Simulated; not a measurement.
# C2H8OSi2: a spread of methods and bases, part 2 of 2

Gaussian basis; the settings change from run to run.

## (8) BLYP/def2-TZVPP

Set apart from the defaults: finite nuclei, a point charge of 0.50 e beside it, D3(BJ) with three-body dispersion.

in.yaml

```yaml
crystal:
  periodic: [false, false, false]
  atoms:
    - {symbol: C, position_ang: [-1.513725, 2.042312, 1.033563]}
    - {symbol: C, position_ang: [-0.908551, 1.371412, 0.066262]}
    - {symbol: O, position_ang: [0.415179, 1.084767, 0.089024]}
    - {symbol: Si, position_ang: [1.139778, -0.091944, -0.832768]}
    - {symbol: Si, position_ang: [0.733711, -2.233540, 0.033038]}
    - {symbol: H, position_ang: [-2.568135, 2.264988, 0.950166]}
    - {symbol: H, position_ang: [-0.973035, 2.382317, 1.907845]}
    - {symbol: H, position_ang: [-1.448298, 1.030590, -0.817441]}
    - {symbol: H, position_ang: [2.586447, 0.233506, -0.824064]}
    - {symbol: H, position_ang: [0.617793, -0.007539, -2.227914]}
    - {symbol: H, position_ang: [1.411834, -3.244937, -0.823845]}
    - {symbol: H, position_ang: [-0.726930, -2.516821, 0.039991]}
    - {symbol: H, position_ang: [1.254334, -2.349710, 1.420941]}
basis:
  gaussian: {orbitals: def2-TZVPP, nuclear_model: gaussian, point_charges: [{charge: 0.50, position_ang: [6.860, 0.833, -0.194]}]}
hamiltonian: {xc: {name: BLYP}, dispersion: d3bjatm}
output: {forces: true}
```

Started as:

```bash
$ dft run in.yaml --threads 4 --pin off --events-out ev --progress --plain --max-ram 10444MiB
```

The log of the run:

```text
Functional definition: BLYP
  name "BLYP"
  cite "Becke, Phys. Rev. A 38, 3098 (1988) doi:10.1103/PhysRevA.38.3098"
  cite "Lee, Yang & Parr, Phys. Rev. B 37, 785 (1988) doi:10.1103/PhysRevB.37.785"
  parameter beta = 0.0042
  parameter a = 0.04918
  parameter b = 0.132
  parameter c = 0.2533
  parameter d = 0.349
  exchange = b88_x(beta = beta)
  correlation = lyp_c(a = a, b = b, c = c, d = d)
1559 factors; their error is unknown
mean field evaluation 1: about -19995.7183 eV, gradient 7.3e1 eV
mean field evaluation 2: about -19952.1161 eV, gradient 1.5e2 eV
mean field evaluation 4: about -20005.9556 eV, gradient 2.3e1 eV
mean field evaluation 8: about -20007.1631 eV, gradient 1.5e-1 eV
mean field evaluation 16: about -20007.1149 eV, gradient 8.8e-3 eV
mean field -20007.11491880 eV, -735.2479119563 hartree, gradient 3.4e-5 eV, S^2 0.000000; 0 other end points of the search recorded, 0 dependent functions left out
the calculation of the forces begins
reference -20007.11536460 eV, -735.2479283393 hartree; 28, 28 occupied and 261, 261 virtual orbitals, 1559 factors
Total energy: -20007.72191080 eV, -735.2702185010 hartree
Atom 0 at    -1.513725     2.042312     1.033563 Å, force    -0.244016     0.257261     0.360069 eV/Å
Atom 1 at    -0.908551     1.371412     0.066262 Å, force    -0.619243    -0.032097    -0.341155 eV/Å
Atom 2 at     0.415179     1.084767     0.089024 Å, force     0.801097     0.116918     0.239166 eV/Å
Atom 3 at     1.139778    -0.091944    -0.832768 Å, force     0.050521    -0.305560    -0.287946 eV/Å
Atom 4 at     0.733711    -2.233540     0.033038 Å, force    -0.055597    -0.133031     0.036901 eV/Å
Atom 5 at    -2.568135     2.264988     0.950166 Å, force    -0.135381     0.047170     0.021087 eV/Å
Atom 6 at    -0.973035     2.382317     1.907845 Å, force     0.042490     0.056038     0.131116 eV/Å
Atom 7 at    -1.448298     1.030590    -0.817441 Å, force    -0.061229    -0.049910    -0.117409 eV/Å
Atom 8 at     2.586447     0.233506    -0.824064 Å, force     0.135393     0.046000    -0.003568 eV/Å
Atom 9 at     0.617793    -0.007539    -2.227914 Å, force     0.045217     0.005426    -0.055575 eV/Å
Atom 10 at     1.411834    -3.244937    -0.823845 Å, force     0.035723    -0.029135    -0.021223 eV/Å
Atom 11 at    -0.726930    -2.516821     0.039991 Å, force    -0.014474     0.014979    -0.003740 eV/Å
Atom 12 at     1.254334    -2.349710     1.420941 Å, force     0.030767     0.001347     0.041099 eV/Å
Dipole moment:    -0.178519    -0.135371    -0.109100 e Å
```

Wall time 3.2 s (4 threads of Arm Neoverse V1, shared host); peak memory 0.4 GiB.

Largest force 0.844 eV/Å, dipole 1.20 D.

## (9) HSE06/aug-cc-pVTZ

This run has atoms shaken by 0.08 Å, the search for lower states set to full.

in.yaml

```yaml
crystal:
  periodic: [false, false, false]
  atoms:
    - {symbol: C, position_ang: [-1.623459, 2.012626, 1.168880]}
    - {symbol: C, position_ang: [-0.925158, 1.471922, 0.202302]}
    - {symbol: O, position_ang: [0.275201, 1.073952, -0.026946]}
    - {symbol: Si, position_ang: [1.179772, -0.139508, -0.905461]}
    - {symbol: Si, position_ang: [0.598194, -2.188645, -0.061562]}
    - {symbol: H, position_ang: [-2.786277, 2.238188, 1.061480]}
    - {symbol: H, position_ang: [-0.859853, 2.446142, 2.097543]}
    - {symbol: H, position_ang: [-1.440357, 1.048390, -0.852043]}
    - {symbol: H, position_ang: [2.437407, 0.320526, -0.817048]}
    - {symbol: H, position_ang: [0.549394, -0.081514, -2.189815]}
    - {symbol: H, position_ang: [1.382972, -3.141336, -0.669502]}
    - {symbol: H, position_ang: [-0.756509, -2.516723, 0.027991]}
    - {symbol: H, position_ang: [1.316126, -2.358283, 1.367539]}
basis:
  gaussian: {orbitals: aug-cc-pVTZ}
hamiltonian: {xc: {name: HSE06}}
scf: {lower_state_search: full}
```

Same command.

The log of the run:

```text
Functional definition: HSE06
  name "HSE06"
  cite "Heyd, Scuseria & Ernzerhof, J. Chem. Phys. 118, 8207 (2003) doi:10.1063/1.1564060"
  cite "Krukau, Vydrov, Izmaylov & Scuseria, J. Chem. Phys. 125, 224106 (2006) doi:10.1063/1.2404663"
  cite "Heyd & Scuseria, J. Chem. Phys. 120, 7274 (2004) doi:10.1063/1.1668634"
  cite "Ernzerhof & Perdew, J. Chem. Phys. 109, 3313 (1998) doi:10.1063/1.476928"
  cite "Perdew, Burke & Ernzerhof, Phys. Rev. Lett. 77, 3865 (1996) doi:10.1103/PhysRevLett.77.3865"
  parent pbe
  parameter a = 0.25
  parameter omega = 0.11/bohr
  # The whole range is PBE's own exchange, as in plane waves. The composition of these papers is wPBEh.
  exchange = pbe_x - a*pbe_x_sr(omega) + a*exact_x_sr(omega)
  correlation = pbe_c
1833 factors; their error is unknown
183 factors; integrals over basis functions are off by at most 2.1e-6 eV
mean field evaluation 1: about -19985.5289 eV, gradient 6.1e1 eV
mean field evaluation 2: about -19968.3947 eV, gradient 1.0e2 eV
mean field evaluation 4: about -19993.5834 eV, gradient 1.1e1 eV
mean field evaluation 8: about -19993.8751 eV, gradient 2.4e-1 eV
mean field evaluation 16: about -19993.9549 eV, gradient 2.0e-4 eV
mean field -19993.95488487 eV, -734.7642896296 hartree, gradient 3.4e-5 eV, S^2 0.000000; 0 other end points of the search recorded, 0 dependent functions left out
reference -19993.95496880 eV, -734.7642927141 hartree; 28, 28 occupied and 394, 394 virtual orbitals, 1833 factors
Total energy: -19993.95496880 eV, -734.7642927141 hartree
```

Run time: 10 s. Hardware: 4 threads of Arm Neoverse V1, shared host; peak memory 1.4 GiB.

## (10) PBEsol/def2-mTZVPP

This run has charge +1, multiplicity 2, a point charge of 2.00 e beside it, D3(BJ) dispersion.

in.yaml

```yaml
crystal:
  periodic: [false, false, false]
  atoms:
    - {symbol: C, position_ang: [-1.513725, 2.042312, 1.033563]}
    - {symbol: C, position_ang: [-0.908551, 1.371412, 0.066262]}
    - {symbol: O, position_ang: [0.415179, 1.084767, 0.089024]}
    - {symbol: Si, position_ang: [1.139778, -0.091944, -0.832768]}
    - {symbol: Si, position_ang: [0.733711, -2.233540, 0.033038]}
    - {symbol: H, position_ang: [-2.568135, 2.264988, 0.950166]}
    - {symbol: H, position_ang: [-0.973035, 2.382317, 1.907845]}
    - {symbol: H, position_ang: [-1.448298, 1.030590, -0.817441]}
    - {symbol: H, position_ang: [2.586447, 0.233506, -0.824064]}
    - {symbol: H, position_ang: [0.617793, -0.007539, -2.227914]}
    - {symbol: H, position_ang: [1.411834, -3.244937, -0.823845]}
    - {symbol: H, position_ang: [-0.726930, -2.516821, 0.039991]}
    - {symbol: H, position_ang: [1.254334, -2.349710, 1.420941]}
basis:
  gaussian: {orbitals: def2-mTZVPP, point_charges: [{charge: 2.00, position_ang: [7.391, -0.734, -0.339]}]}
total_charge: 1
magnetization: {spin_polarized: true, initial_magnetization: 1}
hamiltonian: {xc: {name: PBEsol}, dispersion: d3bj}
output: {forces: true}
```

Same command.

The log of the run:

```text
Functional definition: PBEsol
  name "PBEsol"
  cite "Perdew et al., Phys. Rev. Lett. 100, 136406 (2008) doi:10.1103/PhysRevLett.100.136406"
  cite "Perdew, Burke & Ernzerhof, Phys. Rev. Lett. 77, 3865 (1996) doi:10.1103/PhysRevLett.77.3865"
  parent pbesol
  exchange = pbesol_x
  correlation = pbesol_c
1471 factors; their error is unknown
mean field evaluation 1: about -19917.3282 eV, gradient 6.5e1 eV
mean field evaluation 2: about -19633.6219 eV, gradient 2.0e2 eV
mean field evaluation 4: about -19932.4439 eV, gradient 2.5e1 eV
mean field evaluation 8: about -19936.7465 eV, gradient 1.7e0 eV
mean field evaluation 16: about -19936.7337 eV, gradient 6.2e-3 eV
mean field evaluation 32: about -19936.6727 eV, gradient 2.4e0 eV
mean field -19936.73371002 eV, -732.6614502397 hartree, gradient 3.3e-5 eV, S^2 0.752669; 3 other end points of the search recorded, 0 dependent functions left out
the calculation of the forces begins
reference -19936.73375990 eV, -732.6614520727 hartree; 28, 27 occupied and 128, 129 virtual orbitals, 1471 factors
Total energy: -19936.85820725 eV, -732.6660254288 hartree
Atom 0 at    -1.513725     2.042312     1.033563 Å, force    -0.532859     1.196885     1.752249 eV/Å
Atom 1 at    -0.908551     1.371412     0.066262 Å, force     2.027613    -1.383806    -2.120346 eV/Å
Atom 2 at     0.415179     1.084767     0.089024 Å, force    -1.804483     0.911678     1.167731 eV/Å
Atom 3 at     1.139778    -0.091944    -0.832768 Å, force     0.546690    -0.726920    -1.265357 eV/Å
Atom 4 at     0.733711    -2.233540     0.033038 Å, force    -0.403284    -0.869459     0.539931 eV/Å
Atom 5 at    -2.568135     2.264988     0.950166 Å, force    -0.541161     0.100155    -0.004498 eV/Å
Atom 6 at    -0.973035     2.382317     1.907845 Å, force     0.193302     0.197408     0.441018 eV/Å
Atom 7 at    -1.448298     1.030590    -0.817441 Å, force    -0.180297    -0.197309    -0.341849 eV/Å
Atom 8 at     2.586447     0.233506    -0.824064 Å, force     0.210273     0.134328     0.159427 eV/Å
Atom 9 at     0.617793    -0.007539    -2.227914 Å, force    -0.132128     0.016612    -0.057231 eV/Å
Atom 10 at     1.411834    -3.244937    -0.823845 Å, force     0.229395     0.166674    -0.297336 eV/Å
Atom 11 at    -0.726930    -2.516821     0.039991 Å, force    -0.184836     0.250556    -0.108385 eV/Å
Atom 12 at     1.254334    -2.349710     1.420941 Å, force     0.168444     0.227028     0.136517 eV/Å
Dipole moment:    -1.022029     0.528769     0.161277 e Å
```

It took 4 s on 4 threads of Arm Neoverse V1, shared host; peak memory 0.28 GiB.

Largest force 3.244 eV/Å, ⟨S²⟩ 0.753.

## (11) All runs side by side

```csv
level,charge,multiplicity,geometry,functions,energy (eV),time
B97/def2-SVPD,0,1,relaxed,175,-19995.176,6.5 s
wPBEh/x2c-TZVPPall,0,1,"scaled, point charge",289,-20033.100,7 s
wB97X/STO-3G,0,3,relaxed,41,-19763.633,3.2 s
HF/def2-TZVPP,0,1,scaled,289,-19937.390,3.9 s
r2SCANh/pcseg-2,0,1,"relaxed, point charge",270,-20004.954,5.5 s
RPA/def2-SVPD,0,3,relaxed,175,-19966.429,22 s
BLYP/def2-TZVPP,0,1,"relaxed, point charge",289,-20007.722,3.2 s
HSE06/aug-cc-pVTZ,0,1,shaken,422,-19993.955,10 s
PBEsol/def2-mTZVPP,1,2,"relaxed, point charge",156,-19936.858,4 s
```

## (12) Results

What follows sums up all 2 parts.

| quantity | value |
| --- | --- |
| runs | 9 |
| quickest | wB97X/STO-3G, 3.2 s |
| slowest | RPA/def2-SVPD, 22 s |

What this shows: The runs differ in state or geometry as well as level, so their energies can't be set against each other. Run time spans a factor of 7, from wB97X/STO-3G to RPA/def2-SVPD. The jobs differ in tasks and options as well as level. At the PBE0-D4/def2-TZVP geometry and in the same state, runs without warnings or point charges leave forces up to 1.00 eV/Å (B97/def2-SVPD), against 5.5 eV/Å where the atoms were moved.
